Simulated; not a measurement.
# Ga2SeS2: further runs on a relaxed guess, part 3 of 3

This session takes a relaxed cell of Ga2SeS2 and sets out to see whether it has a gap, which orbitals make up the states near it and how charge is shared, tighten the relaxation and compute its phonons.

DFT PBE, scalar-relativistic, plane waves, PAW. The steps go on from the part before.

## (4) Changing settings: occupations.method cold, occupations.width 0.001

Input file input.yaml:

```yaml
crystal:
  lattice:
    - [3.6202121183, 0.0, 0.0]
    - [-1.8101060591, 3.1351956616, 0.0]
    - [0.0, 0.0, 10.1953092352]
  atoms:
    - { symbol: Ga, position: [0.3333333333, 0.6666666667, 0.1810220377] }
    - { symbol: Ga, position: [0.6666666667, 0.3333333333, 0.8189779623] }
    - { symbol: Se, position: [0.0, 0.0, 0.0] }
    - { symbol: S, position: [0.3333333333, 0.6666666667, 0.7082389395] }
    - { symbol: S, position: [0.6666666667, 0.3333333333, 0.2917610605] }
basis:
  ecutwfc: 420
kpoints:
  mp_grid: { grid: [12, 12, 4] }
hamiltonian:
  xc: pbe
scf:
  occupations: { method: cold, width: 0.001 }
output:
  forces: true
  eigenvalues: true
  stress: true
```

Command:

```console
> dft run input.yaml --threads 1 --pin off --max-ram 2560MiB --backend cpu --events-out ev --progress --plain --runs-dir out
```

Output (excerpt; [...] marks lines left out):

```text
Warning: RAYON_NUM_THREADS=1 ignored (pool sized by the plan → 1); use --threads N
[...]
Pseudopotentials: kind: paw
Pseudopotential: Ga, paw, valence charge 13, recommended cutoff 420 eV (normal), Ga.paw
Pseudopotential: Se, paw, valence charge 16, recommended cutoff 420 eV (normal), Se.paw
Pseudopotential: S, paw, valence charge 6, recommended cutoff 420 eV (normal), S.paw
Functional definition: PBE
[...]
Crystal: 5 atoms, lattice volume = 115.718 Å³
[...]
  atom   2  Ga    -0.00000000    -0.00000000     0.02611490
  atom   3  Se    -0.00000000    -0.00000000     0.00000000
  atom   4  S     -0.00000000     0.00000000     0.00998599
  atom   5  S     -0.00000000    -0.00000000    -0.00998599
[...]
--- Stress (GPa, compression-positive) ---
        0.025443       0.000000       0.000000
       -0.000000       0.025443      -0.000000
        0.000000      -0.000000      -0.203292
  P = ⅓ Tr σ = -0.0508 GPa (-0.508 kbar)
--- Band table (eV; the first three rows and the last of 69) ---
[...]
```

It took 35 s on 1 thread of Intel Xeon at 2.50GHz (Skylake/Cascade Lake), shared host; peak memory 0.53 GiB.

```tsv
run	ending	energy change	pressure (GPa)	gap (eV)	force (eV/Å)	cycles	time
step 3	converged	0	0.0	0.00	0.00	45	3.6 min
variant	converged	+0.4 meV/atom (σ→0)	-0.1	0.00	0.03	12	35 s
```

Changing the smearing moves the energy by +0.4 meV/atom (σ→0 values), and the largest force goes from 0.00 to 0.03 eV/Å.

## (5) Phonon dispersion

Input file input.yaml:

```yaml
crystal:
  lattice:
    - [3.6202121183, 0.0, 0.0]
    - [-1.8101060591, 3.1351956616, 0.0]
    - [0.0, 0.0, 10.1953092352]
  atoms:
    - { symbol: Ga, position: [0.3333333333, 0.6666666667, 0.1810220377] }
    - { symbol: Ga, position: [0.6666666667, 0.3333333333, 0.8189779623] }
    - { symbol: Se, position: [0.0, 0.0, 0.0] }
    - { symbol: S, position: [0.3333333333, 0.6666666667, 0.7082389395] }
    - { symbol: S, position: [0.6666666667, 0.3333333333, 0.2917610605] }
basis:
  ecutwfc: 420
kpoints:
  mp_grid: { grid: [12, 12, 4] }
hamiltonian:
  xc: pbe
scf:
  occupations: { method: fermi_dirac, width: 0.15 }
output:
  eigenvalues: true
phonons:
  method: dfpt
  eigenvectors: true
  qmesh: [2, 2, 1]
  temperatures: { t_max: 1000, t_step: 100 }
  qpath:
    path:
      - [[0.0, 0.0, 0.0], [0.5, 0.0, 0.0], [0.33333333, 0.33333333, 0.0], [0.0, 0.0, 0.0], [0.0, 0.0, 0.5], [0.5, 0.0, 0.5], [0.33333333, 0.33333333, 0.5], [0.0, 0.0, 0.5]]
      - [[0.5, 0.0, 0.5], [0.5, 0.0, 0.0]]
      - [[0.33333333, 0.33333333, 0.5], [0.33333333, 0.33333333, 0.0]]
    npoints: 8
```

Command:

```console
> dft run input.yaml --threads 1 --pin off --max-ram 2560MiB --backend cpu --events-out ev --progress --plain --runs-dir out
```

Output (excerpt; [...] marks lines left out):

```text
Warning: RAYON_NUM_THREADS=1 ignored (pool sized by the plan → 1); use --threads N
band count auto-derived: 34 (N_el = 54.0; filled up to band 27; 33 by the electrons, moments and atoms)
[...]
[... 5 set-up lines as earlier in the session ...]
[...]
Crystal: 5 atoms, lattice volume = 115.718 Å³
[...]
WARN: phonons: 9 modes above zero would be rigid motions if what is in doubt were free, and are counted in the zero-point energy, free energy, entropy and heat capacity. With what each adds to F at 1000 K, by the weight of its row in the mesh: 7.90 cm⁻¹ (-0.000 eV; rigid weight 0.993, of [...]
  sum rule: each row above includes the acoustic sum rule's correction from the zone centre's row sums; it moved no ω² by more than (0.96 cm⁻¹)²
  mesh force constants: q→R imaginary residual 1.75e-17; ASR residual 1.390e-4 → 0.000e0 eV/Å²; symmetrization residual 7.994e-15 eV/Å²
  interpolated dispersion: 75 rows × 15 modes
  density of states and harmonic sums: on the 20×20×6 q-mesh, interpolated from the force constants of a 2×2×1 supercell (no non-analytic term)
  largest difference from the sums on the solved wave vectors: F 1.26e-1 eV, S 1.71e-4 and C_V 4.63e-5 eV/K
[...]
```

It took 28 min on 1 thread of Intel Xeon at 2.50GHz (Skylake/Cascade Lake), shared host; peak memory 1.6 GiB.

Frequencies at the path's corners, from the force constants of the 2×2×1 mesh (cm⁻¹):

```
point                                              frequencies
    M  88i 76i 49 84 86 97 128 159 173 265 266 283 287 302 306
    K  53i 17 17 81 81 132 132 159 163 278 278 285 285 292 293
    A   98i 98i 17 17 23 40 40 112 177 254 254 254 254 306 312
    L  86i 70i 51 85 85 94 130 160 166 263 269 282 290 301 308
    H  53i 16 16 81 81 132 132 159 163 278 278 285 285 291 294
```

Phonon density of states in bins of 20 cm⁻¹:

(bin centre (cm⁻¹), share of modes (%)): (-90, 3.3), (-70, 5.8), (-50, 3.3), (-30, 1.3), (-10, 0.9), (10, 1.2), (30, 2.4), (50, 3.8), (70, 5.4), (90, 9.5), (110, 4.8), (130, 6.8), (150, 8.0), (170, 3.4), (190, 0.0), (210, 0.0), (230, 0.0), (250, 3.0), (270, 15.1), (290, 18.5), (310, 3.4)

With imaginary modes the harmonic sums leave part of the spectrum out, so they are not quoted.

## (6) What came out

This closing draws on all 3 parts.

| quantity | value |
| --- | --- |
| gap | none (metal) |
| states at the Fermi level | 0.25 per eV per cell |
| Bader charges | Ga +1.15, Se -0.76, S -0.77 e |
| highest frequency on the q mesh | 314 cm⁻¹ |
| lowest mode on the q mesh | 98i cm⁻¹ at q = (0.000, 0.000, 0.000) |

What this shows: Bands cross the Fermi level: a metal at this level of theory. Of the projected weight within 0.25 eV of the Fermi level, the largest part is Se 4p (63 %) and S 3p (18 %). Bader charges go up to 1.1 e. A mode at q = (0.00, 0.00, 0.00) is imaginary (98i cm⁻¹); the crystal would distort at that wave vector. The q mesh is coarse, so values between its points are rough. Spin polarisation is off in the runs that give these values; a magnetic solution could lie lower. Layers here are held mostly by dispersion, which this level lacks, so their spacing and the stiffness across them are unreliable there. In a metal such response values depend on mesh and smearing, which were not converged here.
